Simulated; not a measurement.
# CH₆AlNSi: a spread of methods and bases

Aim: run CH₆AlNSi under a spread of inputs, and see what each costs and gives.

The runs use an electronic-structure code, Gaussian basis; the settings change from run to run.

### 1 The molecule

The geometry comes from an earlier relaxation with PBE0-D4 in a triple-zeta def2 set; it is a stationary point, not always the lowest conformer.

10 atoms, charge 0, spin multiplicity 1.

Atoms are counted from 1 here; the program's logs count them from 0.

Bond lengths: Si1–C2 1.853 Å, Si1–H5 1.491 Å, Si1–H6 1.495 Å, Si1–H7 1.495 Å, C2–N3 1.522 Å, C2–Al4 1.926 Å, C2–H8 1.095 Å, N3–Al4 1.718 Å, N3–H9 1.005 Å, Al4–H10 1.568 Å. Angles: C2–Si1–H5 111.0°, C2–Si1–H6 113.4°, C2–Si1–H7 109.4°, H5–Si1–H6 107.8°, H5–Si1–H7 108.3°, H6–Si1–H7 106.7°, Si1–C2–N3 116.7°, Si1–C2–Al4 120.3°, Si1–C2–H8 114.9°, N3–C2–Al4 58.4°, N3–C2–H8 114.5°, Al4–C2–H8 119.6°, C2–N3–Al4 72.7°, C2–N3–H9 120.3°, Al4–N3–H9 165.7°, C2–Al4–N3 49.0°, C2–Al4–H10 164.3°, N3–Al4–H10 146.7°.

### 2 SVWN5/x2c-TZVPPall

This run has atoms shaken by 0.03 Å, a grid of angular degree 11, high accuracy, the search for lower states set to full.

Input file in.yaml:

```yaml
crystal:
  periodic: [false, false, false]
  atoms:
    - {symbol: Si, position_ang: [-1.328648, 0.479604, -0.356362]}
    - {symbol: C, position_ang: [0.024994, -0.704651, 0.024494]}
    - {symbol: N, position_ang: [1.036898, -0.307036, 1.065096]}
    - {symbol: Al, position_ang: [1.791523, -0.179876, -0.383024]}
    - {symbol: H, position_ang: [-2.132741, 0.013753, -1.464641]}
    - {symbol: H, position_ang: [-2.236521, 0.676948, 0.823049]}
    - {symbol: H, position_ang: [-0.793927, 1.818788, -0.736596]}
    - {symbol: H, position_ang: [-0.242937, -1.755887, 0.096846]}
    - {symbol: H, position_ang: [0.679078, -0.186628, 2.062550]}
    - {symbol: H, position_ang: [3.249776, 0.063326, -1.125147]}
basis:
  gaussian: {orbitals: x2c-TZVPPall, final_grid: {core_spheres: 5, valence_spheres: 4, degree: 11}}
hamiltonian: {xc: {name: SVWN5}}
accuracy: high
scf: {lower_state_search: full}
output: {forces: true}
```

Launch:

```console
> dft run in.yaml --threads 2 --pin off --events-out ev --progress --plain --max-ram 4352MiB
```

The log of the run:

```text
Functional definition: SVWN5
  name "SVWN5"
  cite "Dirac, Proc. Camb. Phil. Soc. 26, 376 (1930) doi:10.1017/S0305004100016108"
  cite "Slater, Phys. Rev. 81, 385 (1951) doi:10.1103/PhysRev.81.385"
  cite "Vosko, Wilk & Nusair, Can. J. Phys. 58, 1200 (1980) doi:10.1139/p80-159"
  exchange = slater_x
  correlation = vwn5_c
4001 factors; integrals over basis functions are off by at most 1.6e-8 eV
mean field evaluation 1: about -17027.5976 eV, gradient 8.9e1 eV
mean field evaluation 2: about -17027.6022 eV, gradient 8.9e1 eV
mean field evaluation 4: about -17042.3170 eV, gradient 2.9e1 eV
mean field evaluation 8: about -17045.5897 eV, gradient 7.8e-1 eV
mean field evaluation 16: about -17045.5883 eV, gradient 1.8e-3 eV
mean field evaluation 32: about -17003.9323 eV, gradient 4.8e1 eV
mean field -17045.58834307 eV, -626.4138176932 hartree, gradient 3.0e-8 eV, S^2 0.000000; 0 other end points of the search recorded, 0 dependent functions left out
the calculation of the forces begins
reference -17045.58834912 eV, -626.4138179152 hartree; 23, 23 occupied and 207, 207 virtual orbitals, 4001 factors
Total energy: -17045.58834912 eV, -626.4138179152 hartree
Relativity: scalar
Atom 0 at    -1.328648     0.479604    -0.356362 Å, force     0.260242    -0.102784     0.841665 eV/Å
Atom 1 at     0.024994    -0.704651     0.024494 Å, force     0.040383     0.411335    -0.081756 eV/Å
Atom 2 at     1.036898    -0.307036     1.065096 Å, force    -2.167933     0.323885     4.374335 eV/Å
Atom 3 at     1.791523    -0.179876    -0.383024 Å, force     2.551795     0.257569    -2.855945 eV/Å
Atom 4 at    -2.132741     0.013753    -1.464641 Å, force    -0.549060    -0.312620    -0.728712 eV/Å
Atom 5 at    -2.236521     0.676948     0.823049 Å, force    -0.063364     0.104490     0.030800 eV/Å
Atom 6 at    -0.793927     1.818788    -0.736596 Å, force     0.207648     0.116045    -0.001536 eV/Å
Atom 7 at    -0.242937    -1.755887     0.096846 Å, force    -0.324465    -0.492366    -0.192624 eV/Å
Atom 8 at     0.679078    -0.186628     2.062550 Å, force     0.840040    -0.226059    -1.746448 eV/Å
Atom 9 at     3.249776     0.063326    -1.125147 Å, force    -0.795286    -0.079496     0.360222 eV/Å
Dipole moment:     0.262435    -0.066331     0.005446 e Å
```

Run time: 15 s. Hardware: 2 threads of Intel Xeon at 2.60GHz, shared host; peak memory 1.4 GiB.

Largest force 4.893 eV/Å, dipole 1.30 D.

### 3 revPBE/6-31++G**

Options: atoms shaken by 0.03 Å, D3(BJ) with three-body dispersion, the search for lower states set to off.

Input file in.yaml:

```yaml
crystal:
  periodic: [false, false, false]
  atoms:
    - {symbol: Si, position_ang: [-1.304881, 0.499584, -0.307618]}
    - {symbol: C, position_ang: [0.071386, -0.657338, 0.017592]}
    - {symbol: N, position_ang: [1.017311, -0.266811, 1.166607]}
    - {symbol: Al, position_ang: [1.895359, -0.241098, -0.375874]}
    - {symbol: H, position_ang: [-2.179324, -0.023649, -1.622477]}
    - {symbol: H, position_ang: [-2.255241, 0.627545, 0.817784]}
    - {symbol: H, position_ang: [-0.793340, 1.837381, -0.664184]}
    - {symbol: H, position_ang: [-0.259420, -1.791375, 0.070899]}
    - {symbol: H, position_ang: [0.650715, -0.199013, 2.005465]}
    - {symbol: H, position_ang: [3.217133, 0.052321, -1.076503]}
basis:
  gaussian: {orbitals: "6-31++G**"}
hamiltonian: {xc: {name: revPBE}, dispersion: d3bjatm}
scf: {lower_state_search: off}
```

Same command.

The log of the run:

```text
Functional definition: revPBE
  name "revPBE"
  cite "Zhang & Yang, Phys. Rev. Lett. 80, 890 (1998) doi:10.1103/PhysRevLett.80.890"
  cite "Perdew, Burke & Ernzerhof, Phys. Rev. Lett. 77, 3865 (1996) doi:10.1103/PhysRevLett.77.3865"
  parameter kappa = 1.245
  parameter beta = 0.06672455060314922
  exchange = pbe_x(kappa = kappa, mu = beta*pi^2/3)
  correlation = pbe_c(beta = beta)
these checks for a lower state are left out or cut short: stability, starts, cluster_reference, orbital_swaps, neighbouring_geometries, increment
1224 factors; their error is unknown
mean field evaluation 1: about -17074.5145 eV, gradient 8.5e1 eV
mean field evaluation 2: about -16918.7244 eV, gradient 2.0e2 eV
mean field evaluation 4: about -17090.7998 eV, gradient 2.7e1 eV
mean field evaluation 8: about -17092.7417 eV, gradient 1.7e-1 eV
mean field evaluation 16: about -17092.6690 eV, gradient 5.3e-4 eV
mean field -17092.66903902 eV, -628.1440013568 hartree, gradient 1.6e-6 eV, S^2 0.000000; 0 other end points of the search recorded, 0 dependent functions left out
reference -17092.66915036 eV, -628.1440054485 hartree; 23, 23 occupied and 97, 97 virtual orbitals, 1224 factors
Total energy: -17093.17734027 eV, -628.1626810833 hartree
Checks for a lower state left out: stability, starts, cluster_reference, orbital_swaps, neighbouring_geometries, increment
```

It took 0.95 s on 2 threads of Intel Xeon at 2.60GHz, shared host.

### 4 PBE0-DH/def2-TZVPP

Options: multiplicity 3.

Input file in.yaml:

```yaml
crystal:
  periodic: [false, false, false]
  atoms:
    - {symbol: Si, position_ang: [-1.339047, 0.478535, -0.345996]}
    - {symbol: C, position_ang: [0.044103, -0.699620, 0.018598]}
    - {symbol: N, position_ang: [1.021857, -0.288211, 1.110183]}
    - {symbol: Al, position_ang: [1.863990, -0.215552, -0.385169]}
    - {symbol: H, position_ang: [-2.147139, 0.011836, -1.509092]}
    - {symbol: H, position_ang: [-2.269315, 0.678231, 0.807515]}
    - {symbol: H, position_ang: [-0.772998, 1.821502, -0.677090]}
    - {symbol: H, position_ang: [-0.242844, -1.755675, 0.040507]}
    - {symbol: H, position_ang: [0.704514, -0.167672, 2.055633]}
    - {symbol: H, position_ang: [3.220079, 0.085527, -1.112189]}
basis:
  gaussian: {orbitals: def2-TZVPP}
magnetization: {spin_polarized: true, initial_magnetization: 2}
hamiltonian: {xc: {name: PBE0-DH}}
output: {forces: true}
```

The command is unchanged.

The log of the run:

```text
Functional definition: PBE0-DH
  name "PBE0-DH"
  cite "Brémond & Adamo, J. Chem. Phys. 135, 024106 (2011) doi:10.1063/1.3604569"
  cite "Perdew, Burke & Ernzerhof, Phys. Rev. Lett. 77, 3865 (1996) doi:10.1103/PhysRevLett.77.3865"
  parameter a = 1/2
  parameter c = 1/8
  exchange = (1 - a)*pbe_x + a*exact_x
  correlation = (1 - c)*pbe_c + c*(mp2_os + mp2_ss)
1337 factors; integrals over basis functions are off by at most 9.6e-4 eV
mean field evaluation 1: about -17074.1301 eV, gradient 3.9e1 eV
mean field evaluation 2: about -17074.2697 eV, gradient 3.9e1 eV
mean field evaluation 4: about -17081.3018 eV, gradient 8.7e0 eV
mean field evaluation 8: about -17081.9136 eV, gradient 1.2e0 eV
mean field evaluation 16: about -17082.0615 eV, gradient 1.6e-1 eV
mean field evaluation 32: about -17082.0671 eV, gradient 1.7e-2 eV
mean field evaluation 64: about -17081.9700 eV, gradient 2.7e0 eV
mean field evaluation 96: about -17081.5686 eV, gradient 4.3e0 eV
mean field -17082.54039345 eV, -627.7717804977 hartree, gradient 2.4e-6 eV, S^2 2.021432; 12 other end points of the search recorded, 0 dependent functions left out
12 core orbitals not correlated: weight in the atoms' cores, before any rotation towards them, 1.000 or more for the frozen orbitals, at most 0.000 for the correlated occupied ones
reference -17082.54041907 eV, -627.7717814389 hartree; 12, 10 occupied and 206, 208 virtual orbitals, 1337 factors
second order -18.46432245 eV of doubles, -0.00000000 eV of singles
the calculation of the forces begins
Total energy: -17084.84845937 eV, -627.8566003557 hartree
Atom 0 at    -1.339047     0.478535    -0.345996 Å, force    -0.325546     0.875990    -0.025572 eV/Å
Atom 1 at     0.044103    -0.699620     0.018598 Å, force     1.686511    -0.020236     0.943762 eV/Å
Atom 2 at     1.021857    -0.288211     1.110183 Å, force    -3.817368    -0.380322     2.058511 eV/Å
Atom 3 at     1.863990    -0.215552    -0.385169 Å, force     2.590764     0.094864    -4.151088 eV/Å
Atom 4 at    -2.147139     0.011836    -1.509092 Å, force     0.291315    -0.161438     0.187079 eV/Å
Atom 5 at    -2.269315     0.678231     0.807515 Å, force     0.057429    -0.151645    -0.049987 eV/Å
Atom 6 at    -0.772998     1.821502    -0.677090 Å, force    -0.070706    -0.267274     0.109910 eV/Å
Atom 7 at    -0.242844    -1.755675     0.040507 Å, force    -0.180377     0.229936     0.468648 eV/Å
Atom 8 at     0.704514    -0.167672     2.055633 Å, force    -0.049513    -0.270806     0.308186 eV/Å
Atom 9 at     3.220079     0.085527    -1.112189 Å, force    -0.182509     0.050931     0.150551 eV/Å
Dipole moment:    -0.496462    -0.109150     0.612670 e Å
```

Run time: 74 s. Hardware: 2 threads of Intel Xeon at 2.60GHz, shared host; peak memory 1.1 GiB.

Largest force 4.894 eV/Å, dipole 3.82 D, ⟨S²⟩ 2.021.

(Continued in part 2 of 2.)
